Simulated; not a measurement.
# Pt: rattled cells

The task, for Pt: compute energies and forces of randomly disturbed cells.

The COD entry's cell or inner coordinates are ideal or old and differ from later refinements, so a difference from it is no clean test against experiment.

Computed with an electronic-structure code (DFT PBE, scalar-relativistic, plane waves, PAW, unless a step's input says otherwise).

### 1 Starting point

The structure is cubic, space group Fm-3m (No. 225). Conventional cell: a = 3.916 Å, b = 3.916 Å, c = 3.916 Å, α = 90.00°, β = 90.00°, γ = 90.00°. Pt (site symmetry m-3m) is surrounded by 12 Pt at 2.77 Å.

Structure file:

```xyz
8
Lattice="0.0000 3.9158 3.9158 3.9158 0.0000 3.9158 3.9158 3.9158 0.0000" Properties=species:S:1:pos:R:3 pbc="T T T"
Pt    0.0000    0.0000    0.0000
Pt    1.9579    1.9579    0.0000
Pt    1.9579    0.0000    1.9579
Pt    3.9158    1.9579    1.9579
Pt    0.0000    1.9579    1.9579
Pt    1.9579    3.9158    1.9579
Pt    1.9579    1.9579    3.9158
Pt    3.9158    3.9158    3.9158
```

The cell is taken as given, not relaxed at this level.

### 2 The reference cell

The cell is repeated 8 times, 8 atoms in all. The reference gives a free energy of -100184.0313 eV, pressure 11.55 GPa, largest force 0.000 eV/Å and gap on the mesh none (metal). It was computed beforehand with the settings of the runs below.

### 3 Setting up rattled cells

All atoms are moved at random with no net shift, in some cells together with a random strain.

### 4 rms move = 0.130 Å

Input file input.yaml:

```yaml
crystal:
  lattice:
    - [-0.0318814674, 3.900523718, 3.927615404]
    - [3.9079040638, 0.0078343326, 3.887899604]
    - [3.893799034, 3.8467028882, 0.0219393624]
  atoms:
    - { symbol: Pt, position: [0.0197116994, -0.0118284477, 0.0049895167] }
    - { symbol: Pt, position: [-0.0209703472, 0.0040096198, 0.4992178342] }
    - { symbol: Pt, position: [-0.0366251779, 0.5269859679, -0.0007149108] }
    - { symbol: Pt, position: [0.0051066028, 0.4955077848, 0.5119037671] }
    - { symbol: Pt, position: [0.5037726846, 0.0181952476, -0.0158671569] }
    - { symbol: Pt, position: [0.4832494927, -0.001169087, 0.511165377] }
    - { symbol: Pt, position: [0.5454871833, 0.4873313836, -0.0087327714] }
    - { symbol: Pt, position: [0.5002678621, 0.480967531, 0.4980383441] }
basis:
  ecutwfc: 420
kpoints:
  mp_grid: { grid: [10, 10, 10] }
hamiltonian:
  xc: pbe
scf:
  occupations: { method: gaussian, width: 0.15 }
output:
  forces: true
  stress: true
  eigenvalues: true
  write_density: true
  write_potential: true
  elf: true
  volumetric_format: npy
```

On the command line:

```bash
dft run input.yaml --threads 2 --pin off --max-ram 5120MiB --backend cpu --events-out ev --progress --plain --runs-dir out
```

What it wrote, shortened:

```text
Warning: RAYON_NUM_THREADS=2 ignored (pool sized by the plan → 2); use --threads N
[...]
Pseudopotentials: kind: paw
Pseudopotential: Pt, paw, valence charge 18, recommended cutoff 420 eV (normal), Pt.paw
Functional definition: PBE
[...]
Crystal: 8 atoms, lattice volume = 118.113 Å³
Basis set: ecut = 420 eV, 2299 PW (Γ), exchange–correlation on 80×80×80 points (8 copies of the dense FFT grid, shifted against one another)
Bands: 87, of which v1, the nominal top of the filled ones, is band 72 counted from 1 (71 counted from 0)
Symmetry: 1 space group operations
Space group: P1 (ITA 1), of the structure as read, at distance tolerance 4.9e-5 Å
k-points: 504 of 1000 (time reversal used)
[...]
SCF iter   1: F=—  HF=-100182.681406 eV  |F-HF|=—  |Δ(HF+E_count)|=         —  Δρ=5.34e-3  dr2=1.51e-2  ethr=1.77e-3  ⟨swp⟩=5.1  Hψ=149400  notcnv=0  defer=1114
[...]
SCF iter   6: F=-100182.687905 eV  HF=-100182.687905 eV  |F-HF|=4.10e-9  |Δ(HF+E_count)|=   5.84e-8  Δρ=3.85e-6  dr2=1.47e-8  ethr=6.94e-11  ⟨swp⟩=12.1  Hψ=276268  notcnv=0
[...]
SCF converged after 6 iterations
Free energy (F): -100182.687905 eV
[...]
E sigma→0 (E₀):  -100182.610579 eV
Entropy (-TS):   -0.154652 eV (-19.332 meV/atom)
Fermi energy:    24.108635 eV
[...]
--- Forces (eV/Å), atoms counted from 1 ---
  atom   1  Pt    -0.38152472    -0.24893828    -0.78449036
  atom   2  Pt    -0.42365612     1.06183117     1.59704761
  atom   3  Pt    -0.50940474     3.64115257     2.10867086
  atom   4  Pt    -1.51234009    -1.47848657     0.14293130
  atom   5  Pt     1.68448469     0.66697587    -1.20658840
  atom   6  Pt    -1.69863270    -0.44211392    -0.16573395
  atom   7  Pt     0.56002396    -2.81653454    -3.06525979
  atom   8  Pt     2.28105286    -0.38388166     1.37342470
[...]
--- Stress (GPa, compression-positive) ---
       21.785268       1.590463      -0.823169
        1.590462      23.694357       0.050549
       -0.823170       0.050550      24.288214
  P = ⅓ Tr σ = 23.2559 GPa (232.559 kbar)
--- Band table (eV; the first three rows and the last of 504) ---
[...]
```

Run time: 7.7 min. Hardware: 2 threads of Intel Xeon at 2.50GHz (Skylake/Cascade Lake), shared host; peak memory 3.1 GiB.

Density in a lattice plane of the grid's cell (edges 5.54 and 5.47 Å, at 0.004 of the third edge), which holds Pt.

Ten even steps from '0' (0.26 e/Å³) to '9' (11.74 e/Å³):
```
887520000136897410000025
455420000013566420000002
122210000000123210000000
000000000000000000000000
000000000000000000000000
000000000000000000000000
100000001232100000001221
410000002466420000002455
752000002589852000002588
974100001479985200001479
885200000147875200000257
554200000013454200000024
222100000000121100000001
000000000000000000000000
000000000000000000000000
000000000000000000000000
100000000111100000000122
531000001245421000001245
874200001368863100000358
997410000258996310000258
```
Columns run along the first of these edges and rows up along the second, over one cell in 24 and 20 even steps from the bottom left corner. Atoms in the plane (fractional): Pt at (0.02, 0.00), Pt at (0.98, 0.50), Pt at (0.50, 0.98), Pt at (0.48, 0.51).

ELF in the same plane.

Ten even steps from ' ' (0.23) to '@' (0.68):
```
@@@@@@%%**::  ....--##@@@@@@@@%%==..      --**@@
%%@@@@%%**::      ..--##@@@@@@%%++..        ::**
==++**++==::        ..::++####**==..          ..
  ..::::......        ....::----::..            
          ......        ..        ......        
            ....::::::::..            ....::....
--..          ::++**##**==::          ::==****++
%%++::        ::**%%@@@@%%**--        --**%%@@@@
@@%%++::      ::**%%@@@@@@@@**--..    ::**@@@@@@
@@@@%%++..    ..==%%@@@@@@@@%%++::......==%%@@@@
@@@@@@**::      ..++%%@@@@@@@@**--..    ::++%%@@
@@@@%%**--        ..==##%%@@%%**--        ::++%%
++****==::          ..::==++++==::          ..--
::::::....            ..........            ....
....                  ....                    ..
......            ........              ....::::
++--..          ::==++++==::            ::++****
@@##==..      ..==##%%%%%%**--..        --**%%@@
@@@@%%++::......==##@@@@@@@@##==..      --**@@@@
@@@@@@%%==......::**@@@@@@@@@@##--      ..++%%@@
```
Columns run along the first of these edges and rows up along the second, over one cell in 24 and 20 even steps from the bottom left corner. Atoms in the plane (fractional): Pt at (0.02, 0.00), Pt at (0.98, 0.50), Pt at (0.50, 0.98), Pt at (0.48, 0.51).

Both are smooth fields of the valence electrons: close to the nuclei they are not physical.

### 5 Point rms move = 0.306 Å

Input file input.yaml:

```yaml
crystal:
  lattice:
    - [0.0444174049, 3.7880991446, 3.7756898911]
    - [3.7946033474, 0.0439582119, 3.7761490841]
    - [3.9060450479, 3.9000000382, -0.0674834887]
  atoms:
    - { symbol: Pt, position: [-0.0439673747, -0.0583315517, 0.0333685828] }
    - { symbol: Pt, position: [-0.0209185772, -0.0144948678, 0.4771531584] }
    - { symbol: Pt, position: [-0.0014716182, 0.5354946574, 0.0071946711] }
    - { symbol: Pt, position: [0.0460307881, 0.4900952524, 0.4140900319] }
    - { symbol: Pt, position: [0.4517674997, 0.052367045, 0.0159009654] }
    - { symbol: Pt, position: [0.5463294997, -0.0155804567, 0.5196392053] }
    - { symbol: Pt, position: [0.5420118113, 0.5002717098, 0.0222927954] }
    - { symbol: Pt, position: [0.4802179713, 0.5101782115, 0.5103605896] }
basis:
  ecutwfc: 420
kpoints:
  mp_grid: { grid: [10, 10, 10] }
hamiltonian:
  xc: pbe
scf:
  occupations: { method: gaussian, width: 0.15 }
output:
  forces: true
  stress: true
  eigenvalues: true
```

On the command line:

```bash
dft run input.yaml --threads 2 --pin off --max-ram 5120MiB --backend cpu --events-out ev --progress --plain --runs-dir out
```

What it wrote, shortened:

```text
Warning: RAYON_NUM_THREADS=2 ignored (pool sized by the plan → 2); use --threads N
[...]
Pseudopotentials: kind: paw
Pseudopotential: Pt, paw, valence charge 18, recommended cutoff 420 eV (normal), Pt.paw
Functional definition: PBE
[...]
Crystal: 8 atoms, lattice volume = 111.417 Å³
Basis set: ecut = 420 eV, 2163 PW (Γ), exchange–correlation on 72×72×80 points (8 copies of the dense FFT grid, shifted against one another)
Bands: 87, of which v1, the nominal top of the filled ones, is band 72 counted from 1 (71 counted from 0)
Symmetry: 1 space group operations
Space group: P1 (ITA 1), of the structure as read, at distance tolerance 4.8e-5 Å
k-points: 504 of 1000 (time reversal used)
[...]
SCF iter   1: F=—  HF=-100174.819641 eV  |F-HF|=—  |Δ(HF+E_count)|=         —  Δρ=1.50e-2  dr2=2.13e-1  ethr=1.77e-3  ⟨swp⟩=5.3  Hψ=157813  notcnv=0  defer=480
[...]
SCF iter   7: F=-100174.791177 eV  HF=-100174.791177 eV  |F-HF|=9.20e-9  |Δ(HF+E_count)|=   8.61e-9  Δρ=4.02e-6  dr2=2.18e-8  ethr=6.94e-11  ⟨swp⟩=9.2  Hψ=172350  notcnv=0
[...]
SCF converged after 7 iterations
Free energy (F): -100174.791177 eV
[...]
E sigma→0 (E₀):  -100174.730809 eV
Entropy (-TS):   -0.120737 eV (-15.092 meV/atom)
Fermi energy:    26.128773 eV
[...]
--- Forces (eV/Å), atoms counted from 1 ---
  atom   1  Pt     6.36031106    -4.23522155    14.09943178
  atom   2  Pt     1.88152587     5.83253559     5.61192781
  atom   3  Pt   -11.61711590    -4.99971268    -6.10296463
  atom   4  Pt     4.82161947     9.87006084    -6.56421475
  atom   5  Pt    -1.72974670     0.01763711    -1.18166067
  atom   6  Pt     2.11967853    -5.80872835    -8.47129670
  atom   7  Pt    -2.94994024    -2.06299945     1.52961410
  atom   8  Pt     1.11368096     1.38642277     1.07914694
[...]
--- Stress (GPa, compression-positive) ---
       77.645294       0.036176      10.391868
        0.036177      78.901094       9.058181
       10.391868       9.058182      77.772662
  P = ⅓ Tr σ = 78.1063 GPa (781.063 kbar)
--- Band table (eV; the first three rows and the last of 504) ---
[...]
```

Wall time 5.7 min (2 threads of Intel Xeon at 2.50GHz (Skylake/Cascade Lake), shared host); peak memory 3 GiB.

### 6 At rms move = 0.597 Å

Input file input.yaml:

```yaml
crystal:
  lattice:
    - [0.0480980382, 3.9152418809, 3.5153714562]
    - [4.1791221332, -0.1465328088, 3.7100023032]
    - [4.0675344334, 3.9982850282, -0.034945109]
  atoms:
    - { symbol: Pt, position: [0.0717270289, 0.0235794985, -0.0480929538] }
    - { symbol: Pt, position: [0.1072078897, -0.1095031973, 0.5490233643] }
    - { symbol: Pt, position: [-0.1400059967, 0.5457898548, 0.0103199706] }
    - { symbol: Pt, position: [-0.1123759039, 0.4925821734, 0.5201292567] }
    - { symbol: Pt, position: [0.55221902, -0.0694295227, 0.0684447307] }
    - { symbol: Pt, position: [0.4993870938, -0.0852904705, 0.5282080826] }
    - { symbol: Pt, position: [0.456635518, 0.6730776427, -0.1424457148] }
    - { symbol: Pt, position: [0.5652053503, 0.5291940212, 0.5144132637] }
basis:
  ecutwfc: 420
kpoints:
  mp_grid: { grid: [10, 10, 10] }
hamiltonian:
  xc: pbe
scf:
  occupations: { method: gaussian, width: 0.15 }
output:
  forces: true
  stress: true
  eigenvalues: true
```

On the command line:

```bash
dft run input.yaml --threads 2 --pin off --max-ram 5120MiB --backend cpu --events-out ev --progress --plain --runs-dir out
```

What it wrote:

```text
Warning: RAYON_NUM_THREADS=2 ignored (pool sized by the plan → 2); use --threads N
Engine: dft, x86_64-unknown-linux-gnu
Pseudopotentials: kind: paw
Pseudopotential: Pt, paw, valence charge 18, recommended cutoff 420 eV (normal), Pt.paw
Functional definition: PBE
  parameter kappa = 0.804
  parameter beta = 0.06672455060314922
  exchange = pbe_x(kappa = kappa, mu = beta*pi^2/3)
  correlation = pbe_c(beta = beta)
Crystal: 8 atoms, lattice volume = 119.776 Å³
Basis set: ecut = 420 eV, 2343 PW (Γ), exchange–correlation on 72×80×80 points (8 copies of the dense FFT grid, shifted against one another)
Bands: 87, of which v1, the nominal top of the filled ones, is band 72 counted from 1 (71 counted from 0)
Symmetry: 1 space group operations
Space group: P1 (ITA 1), of the structure as read, at distance tolerance 4.9e-5 Å
k-points: 504 of 1000 (time reversal used)
Non-local potential: Pt, projectors of the file, l = 0: 3, l = 1: 2, l = 2: 2, l = 3: 1
PAW form: soft (Blöchl's): semilocal exchange-correlation on the pseudo side does not see the compensation charge
PAW one-centre angular grid: Pt, 590 points (default); XC on 64 Gauss nodes
Initial density: superposition of atomic densities (neutral atoms: chi_scale 0, normalization atom), corrected by the library's trained network
Initial wavefunctions: pseudopotential atomic-orbital guess
Functional: x = pbe(κ = 0.804, μ = 0.2195149727645171), c = pbe(β = 0.06672455060314922)
SCF iter   1: F=—  HF=-100115.703716 eV  |F-HF|=—  |Δ(HF+E_count)|=         —  Δρ=2.74e-2  dr2=9.96e-1  ethr=1.77e-3  ⟨swp⟩=5.9  Hψ=174446  notcnv=0  defer=956
preconditioner: auto → Kerker (q_TF=auto, 2.813 Å⁻¹)  [metal: Δε(μ)=0.000 eV  Ē_g=10.672 eV  σ=0.150 eV  W_gap=0.00  n_scr=50 (ndim 8)  ℏωp=30.3 eV  f_vac=0.005  D(μ)=7.72/eV (n_scr^D=66)]
SCF iter   2: F=—  HF=-100115.744140 eV  |F-HF|=—  |Δ(HF+E_count)|=   4.04e-2  Δρ=1.43e-2  dr2=3.03e-1  ethr=6.92e-4  ⟨swp⟩=1.0  Hψ=50908  notcnv=0  defer=998
SCF iter   3: F=—  HF=-100115.687725 eV  |F-HF|=—  |Δ(HF+E_count)|=   5.64e-2  Δρ=2.79e-3  dr2=1.73e-2  ethr=2.11e-4  ⟨swp⟩=2.0  Hψ=60469  notcnv=0  defer=998
SCF iter   4: F=—  HF=-100115.684141 eV  |F-HF|=—  |Δ(HF+E_count)|=   3.58e-3  Δρ=9.04e-4  dr2=2.30e-3  ethr=1.20e-5  ⟨swp⟩=2.0  Hψ=57219  notcnv=0  defer=998
SCF iter   5: F=—  HF=-100115.683773 eV  |F-HF|=—  |Δ(HF+E_count)|=   3.68e-4  Δρ=3.06e-4  dr2=1.78e-4  ethr=1.60e-6  ⟨swp⟩=2.2  Hψ=53941  notcnv=0  defer=998
SCF iter   6: F=—  HF=-100115.683752 eV  |F-HF|=—  |Δ(HF+E_count)|=   2.16e-5  Δρ=1.06e-4  dr2=2.25e-5  ethr=1.24e-7  ⟨swp⟩=2.1  Hψ=59439  notcnv=0  defer=998
SCF iter   7: F=—  HF=-100115.683756 eV  |F-HF|=—  |Δ(HF+E_count)|=   4.02e-6  Δρ=4.11e-5  dr2=2.92e-6  ethr=1.57e-8  ⟨swp⟩=2.3  Hψ=57879  notcnv=0  defer=1597
Error: SIGTERM received: cancelled by the caller after 7 completed SCF iterations
```

Run time: 4.3 min. Hardware: 2 threads of Intel Xeon at 2.50GHz (Skylake/Cascade Lake), shared host.

The run hit its time limit, so its numbers aren't used.

### 7 Results of the scan

The scan, with free energies counted from the undisturbed cell:

```
rms move (Å)  ΔE (meV/atom)  largest force (eV/Å)  shortest distance (Å)  pressure (GPa)
       0.000            0.0                  0.00                   2.77            11.6
       0.130          167.9                  4.24                   2.45            23.3
       0.306         1155.0                 16.04                   2.14            78.1
```

### 8 Outcome

```
      quantity                                      value
costliest cell  1155.0 meV/atom at an rms move of 0.306 Å
```

What this shows: The cost runs from 167.9 to 1155.0 meV/atom. Energy over the square of the rms move lies between 10.0 and 12.3 eV/Å² per atom; a harmonic solid under isotropic random moves would keep it roughly constant, while strain and close contacts change it. The runs treat Pt without spin-orbit coupling. Where forces pass 15 eV/Å atoms stand far too close, the PAW spheres overlap strongly and those numbers are rough.
